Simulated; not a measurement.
# YbH3 (Fm-3m): notebook

Runs on YbH3. Level: PBE. Tasks: single point.

Program: an electronic-structure code. These are calculated values, not measurements. Logs are shortened: lines on timing, memory, paths and dates and some standing lists are left out, and cuts for length are marked.

### Step 1. The crystal as given

The structure is cubic, space group Fm-3m (No. 225). Conventional cell: a = 5.210 Å, b = 5.210 Å, c = 5.210 Å, α = 90.00°, β = 90.00°, γ = 90.00°. Yb (site symmetry m-3m) is surrounded by 8 H at 2.26 Å. Around H (site symmetry m-3m) lie 8 H at 2.26 Å. H (site symmetry -43m) is surrounded by 4 Yb at 2.26 Å and 4 H at 2.26 Å.

The cell comes from a database or a generator and needn't be the stable form of this composition.

### Step 2. Single point, PBE

Contents of input.yaml:

```yaml
crystal:
  lattice:
    - [0.0, 2.604971, 2.604971]
    - [2.604971, 0.0, 2.604971]
    - [2.604971, 2.604971, 0.0]
  atoms:
    - { symbol: Yb, position: [0.0, 0.0, 0.0] }
    - { symbol: H, position: [0.5, 0.5, 0.5] }
    - { symbol: H, position: [0.25, 0.25, 0.25] }
    - { symbol: H, position: [0.75, 0.75, 0.75] }
hamiltonian:
  xc: pbe
  pseudopotentials: { kind: paw }
kpoints:
  mp_grid: { grid: [9, 9, 9] }
scf:
  occupations: { method: fermi_dirac, width: 0.05 }
output:
  forces: true
  stress: true
  eigenvalues: true
  write_density: true
  write_potential: true
  elf: true
  volumetric_format: npy
```

Potentials or basis: built-in PAW.

Command:

```
> dft run input.yaml --threads 2 --pin off --max-ram 5632MiB --backend cpu --events-out ev --progress --plain --runs-dir out
```

The log of the run:

```text
Warning: RAYON_NUM_THREADS=2 ignored (pool sized by the plan → 2); use --threads N
Engine: dft, x86_64-unknown-linux-gnu
Pseudopotentials: kind: paw
Pseudopotential: Yb, paw, valence charge 24, recommended cutoff 420 eV (normal), Yb.paw
Pseudopotential: H, paw, valence charge 1, recommended cutoff 420 eV (normal), H.paw
Functional definition: PBE
  parameter kappa = 0.804
  parameter beta = 0.06672455060314922
  exchange = pbe_x(kappa = kappa, mu = beta*pi^2/3)
  correlation = pbe_c(beta = beta)
Crystal: 4 atoms, lattice volume = 35.354 Å³
Basis set: ecut = 420 eV, 701 PW (Γ), exchange–correlation on 50×50×50 points (8 copies of the dense FFT grid, shifted against one another)
Bands: 18, of which v1, the nominal top of the filled ones, is band 14 counted from 1 (13 counted from 0)
Symmetry: 48 space group operations
Space group: Fm-3m (ITA 225), of the structure as read, at distance tolerance 3.3e-5 Å
k-points: 35 of 729
Non-local potential: Yb, projectors of the file, l = 0: 3, l = 1: 2, l = 2: 2, l = 3: 3
Non-local potential: H, projectors of the file, l = 0: 2, l = 1: 1
PAW form: soft (Blöchl's): semilocal exchange-correlation on the pseudo side does not see the compensation charge
PAW one-centre angular grid: Yb, 590 points (default); XC on 64 Gauss nodes
PAW one-centre angular grid: H, 110 points (default); XC on 64 Gauss nodes
Initial density: superposition of atomic densities (neutral atoms: chi_scale 0, normalization atom), corrected by the library's trained network
Initial wavefunctions: pseudopotential atomic-orbital guess
Functional: x = pbe(κ = 0.804, μ = 0.2195149727645171), c = pbe(β = 0.06672455060314922)
SCF iter   1: F=—  HF=-13844.168472 eV  |F-HF|=—  |Δ(HF+E_count)|=         —  Δρ=2.24e-2  dr2=1.83e-1  ethr=1.77e-3  ⟨swp⟩=5.0  Hψ=2948  notcnv=0
preconditioner: auto → Kerker (q_TF=auto, 2.608 Å⁻¹)  [metal: Δε(μ)=0.061 eV  Ē_g=11.829 eV  σ=0.050 eV  W_gap=0.28  n_scr=14 (ndim 8)  ℏωp=31.2 eV  f_vac=0.000  D(μ)=2.03/eV (n_scr^D=14)]
SCF iter   2: F=—  HF=-13844.149748 eV  |F-HF|=—  |Δ(HF+E_count)|=   1.87e-2  Δρ=1.14e-2  dr2=5.20e-2  ethr=6.76e-4  ⟨swp⟩=1.8  Hψ=1009  notcnv=0
SCF iter   3: F=—  HF=-13844.140485 eV  |F-HF|=—  |Δ(HF+E_count)|=   9.26e-3  Δρ=1.63e-3  dr2=1.64e-3  ethr=1.93e-4  ⟨swp⟩=2.0  Hψ=1107  notcnv=0  defer=5
SCF iter   4: F=—  HF=-13844.140545 eV  |F-HF|=—  |Δ(HF+E_count)|=   6.03e-5  Δρ=6.28e-4  dr2=9.39e-5  ethr=6.09e-6  ⟨swp⟩=2.1  Hψ=1065  notcnv=0  defer=5
SCF iter   5: F=—  HF=-13844.140560 eV  |F-HF|=—  |Δ(HF+E_count)|=   1.50e-5  Δρ=1.66e-4  dr2=7.69e-6  ethr=3.48e-7  ⟨swp⟩=2.4  Hψ=1051  notcnv=0  defer=5
SCF iter   6: F=—  HF=-13844.140562 eV  |F-HF|=—  |Δ(HF+E_count)|=   2.48e-6  Δρ=4.68e-5  dr2=7.21e-7  ethr=2.85e-8  ⟨swp⟩=2.4  Hψ=1042  notcnv=0  defer=5
SCF iter   7: F=-13844.140562 eV  HF=-13844.140562 eV  |F-HF|=1.62e-8  |Δ(HF+E_count)|=  7.19e-10  Δρ=1.89e-5  dr2=8.48e-8  ethr=3.70e-10  ⟨swp⟩=12.8  Hψ=6230  notcnv=0
SCF 1 converged in 7 iterations: F = -13844.140562 eV  dr2 = 8.48e-8
SCF converged after 7 iterations
Free energy (F): -13844.140562 eV
Harris-Foulkes:  -13844.140562 eV  (|F-HF|=1.62e-8)
Internal energy: -13844.116855 eV  (E = F + TS)
E sigma→0 (E₀):  -13844.128709 eV
Entropy (-TS):   -0.023708 eV (-5.927 meV/atom)
Fermi energy:    10.802918 eV
--- Per-component energies (eV) ---
  E_band       = 24.735656
  E_kinetic    = 401.899203
  E_local      = -5972.349544  (includes V_loc(G=0)·N_el)
  E_nonlocal   = 533.264048
  E_hartree    = 2585.753349
  E_xc         = -194.681718
  E_vxc        = -244.105389  (∫ρ·V_xc dr)
  E_paw        = -7343.334880  (= ΣΔE_a)
  E_vpaw       = 134.530398  (= ΣTr[D̂ρ^β])
  E_aug_tail   = -0.003227  (compensation charges beyond the density's cutoff)
  E_ewald      = -3854.664086
  E_smearing   = -0.023708  (= −TS)
  E_closure    = 0.000000  (closes the sum)
  Σ components = -13844.140562   (vs F -13844.140562, Δ=0.00e0)
--- Forces (eV/Å), atoms counted from 1 ---
  atom   1  Yb    -0.00000000    -0.00000000    -0.00000000
  atom   2  H      0.00000000     0.00000000     0.00000000
  atom   3  H      0.00000000     0.00000000     0.00000000
  atom   4  H      0.00000000    -0.00000000    -0.00000000
  max |Σ_I F_I| component: 2.89e-19 eV/Å
--- Stress (GPa, compression-positive) ---
       -5.385552       0.000000      -0.000000
        0.000000      -5.385552       0.000000
        0.000000      -0.000000      -5.385552
  P = ⅓ Tr σ = -5.3856 GPa (-53.856 kbar)
--- Band table (eV; the first three rows and the last of 35) ---
  k-point 0: bands = ["-40.2414", "-12.2790", "-12.2790", "-12.2790", "2.3515", "9.4124", "10.3629", "10.3629", "10.3629", "10.4730", "10.4730", "10.4730", "12.0754", "13.3832", "14.0102", "14.0102", "14.0102", "16.6947"]
  k-point 1: bands = ["-40.2392", "-12.3313", "-12.2850", "-12.2850", "2.6202", "9.2218", "10.3216", "10.3699", "10.3699", "10.4588", "10.4588", "10.4734", "11.4011", "13.0691", "14.1483", "14.1483", "15.1946", "16.4421"]
  k-point 2: bands = ["-40.2336", "-12.4603", "-12.3000", "-12.3000", "3.3662", "8.6354", "10.1744", "10.3868", "10.3868", "10.4302", "10.4302", "10.4743", "10.7552", "12.4995", "14.2899", "14.2899", "16.3055", "16.3055"]
  k-point 34: bands = ["-40.2166", "-12.5787", "-12.5216", "-12.4119", "6.9108", "7.4446", "7.7559", "10.3385", "10.3850", "10.3889", "10.4459", "10.4547", "10.4687", "10.5001", "13.9401", "17.7515", "17.9689", "19.0015"]
```

Wall time 1.4 s (2 threads of Intel Xeon Platinum 8375C at 2.90GHz (Ice Lake), shared host); peak memory 0.36 GiB.

What came out:

- Free energy: -13844.1406 eV
- Pressure: -5.4 GPa
- Band gap on the k mesh: none (metal or under the smearing width)

Caveat: without U or exact exchange the f levels are misplaced, which can close gaps and shift moments and volumes.

### Step 3. Single point, PBE, collinear spin, ferromagnetic start

Edit input.yaml of step 2 so:

```diff
@@ -6,3 +6,3 @@
   atoms:
-    - { symbol: Yb, position: [0.0, 0.0, 0.0] }
+    - { symbol: Yb, position: [0.0, 0.0, 0.0], spin: 1.0 }
     - { symbol: H, position: [0.5, 0.5, 0.5] }
@@ -13,2 +13,4 @@
   pseudopotentials: { kind: paw }
+magnetization:
+  spin_polarized: true
 kpoints:
```

Potentials or basis: built-in PAW.

Command:

```
> dft run input.yaml --threads 2 --pin off --max-ram 5632MiB --backend cpu --events-out ev --progress --plain --runs-dir out
```

Run time: 4.5 s. Hardware: 2 threads of Intel Xeon Platinum 8375C at 2.90GHz (Ice Lake), shared host; peak memory 0.41 GiB.

It converged, with:

| Item | Value |
| --- | --- |
| Free energy | -13844.1408 eV |
| Pressure | -5.4 GPa |
| Band gap on the k mesh | none (metal or under the smearing width) |
| Net moment | 0.17 μB per cell |
| Absolute moment | 0.17 μB per cell |
| Site moments | Yb +0.16; H +0.00 μB |

Levels at points of the mesh, in eV from the Fermi level:
Spin up:
```csv
k point,band 11,band 12,band 13,band 14,band 15,band 16,band 17,band 18
"(0.00, 0.00, 0.00)",-0.39,-0.39,1.21,2.58,3.19,3.19,3.19,5.88
```
Spin down:
```
           k point  band 11  band 12  band 13  band 14  band 15  band 16
(0.00, 0.00, 0.00)    -0.31    -0.31     1.31     2.59     3.21     3.21
```

Caveat: spin-orbit coupling is left out, which moves the levels of the heavy elements; without U or exact exchange the f levels are misplaced, which can close gaps and shift moments and volumes.

### Step 4. Single point, PBE, collinear spin, random start

Edit input.yaml of step 3 so:

```diff
@@ -6,3 +6,3 @@
   atoms:
-    - { symbol: Yb, position: [0.0, 0.0, 0.0], spin: 1.0 }
+    - { symbol: Yb, position: [0.0, 0.0, 0.0], spin: 0.25 }
     - { symbol: H, position: [0.5, 0.5, 0.5] }
@@ -23,5 +23 @@
   eigenvalues: true
-  write_density: true
-  write_potential: true
-  elf: true
-  volumetric_format: npy
```

Command:

```
> dft run input.yaml --threads 2 --pin off --max-ram 5632MiB --backend cpu --events-out ev --progress --plain --runs-dir out
```

Wall time 4.2 s (2 threads of Intel Xeon Platinum 8375C at 2.90GHz (Ice Lake), shared host); peak memory 0.41 GiB.

Results (log left out):

| Item | Value |
| --- | --- |
| Free energy | -13844.1408 eV |
| Pressure | -5.4 GPa |
| Band gap on the k mesh | none (metal or under the smearing width) |
| Net moment | 0.17 μB per cell |
| Absolute moment | 0.17 μB per cell |
| Site moments | Yb +0.16; H +0.00 μB |

Levels at points of the mesh, in eV from the Fermi level:
Spin up:
| k point | band 11 | band 12 | band 13 | band 14 | band 15 | band 16 | band 17 | band 18 |
| --- | --- | --- | --- | --- | --- | --- | --- | --- |
| (0.00, 0.00, 0.00) | -0.39 | -0.39 | 1.21 | 2.58 | 3.19 | 3.19 | 3.19 | 5.88 |
Spin down:
```
           k point  band 10  band 11  band 12  band 13  band 14  band 15  band 16  band 17
(0.00, 0.00, 0.00)    -0.31    -0.31    -0.31     1.31     2.59     3.21     3.21     3.21
```

Caveat: spin-orbit coupling is left out, which moves the levels of the heavy elements; without U or exact exchange the f levels are misplaced, which can close gaps and shift moments and volumes.

### Step 5. Overview

| spin | gap on the mesh (eV) | pressure (GPa) | moment (μB) |
| --- | --- | --- | --- |
| off | none | -5.4 | - |
| collinear, ferromagnetic start | none | -5.4 | 0.17 |
| collinear, random start | none | -5.4 | 0.17 |

Alike in all rows: task single point; level PBE; potentials or basis built-in PAW; cell as given; k mesh 9 × 9 × 9; cutoff (eV) 420; smearing fermi-dirac 0.05 eV.

Every run on the cell as given and a fine mesh finds a metal.

Caveats: without U or exact exchange the f levels are misplaced, which can close gaps and shift moments and volumes; spin-orbit coupling is left out, which moves the levels of the heavy elements (some runs).

Total energies depend on the potentials used, so only differences within one code and one set of settings carry meaning.
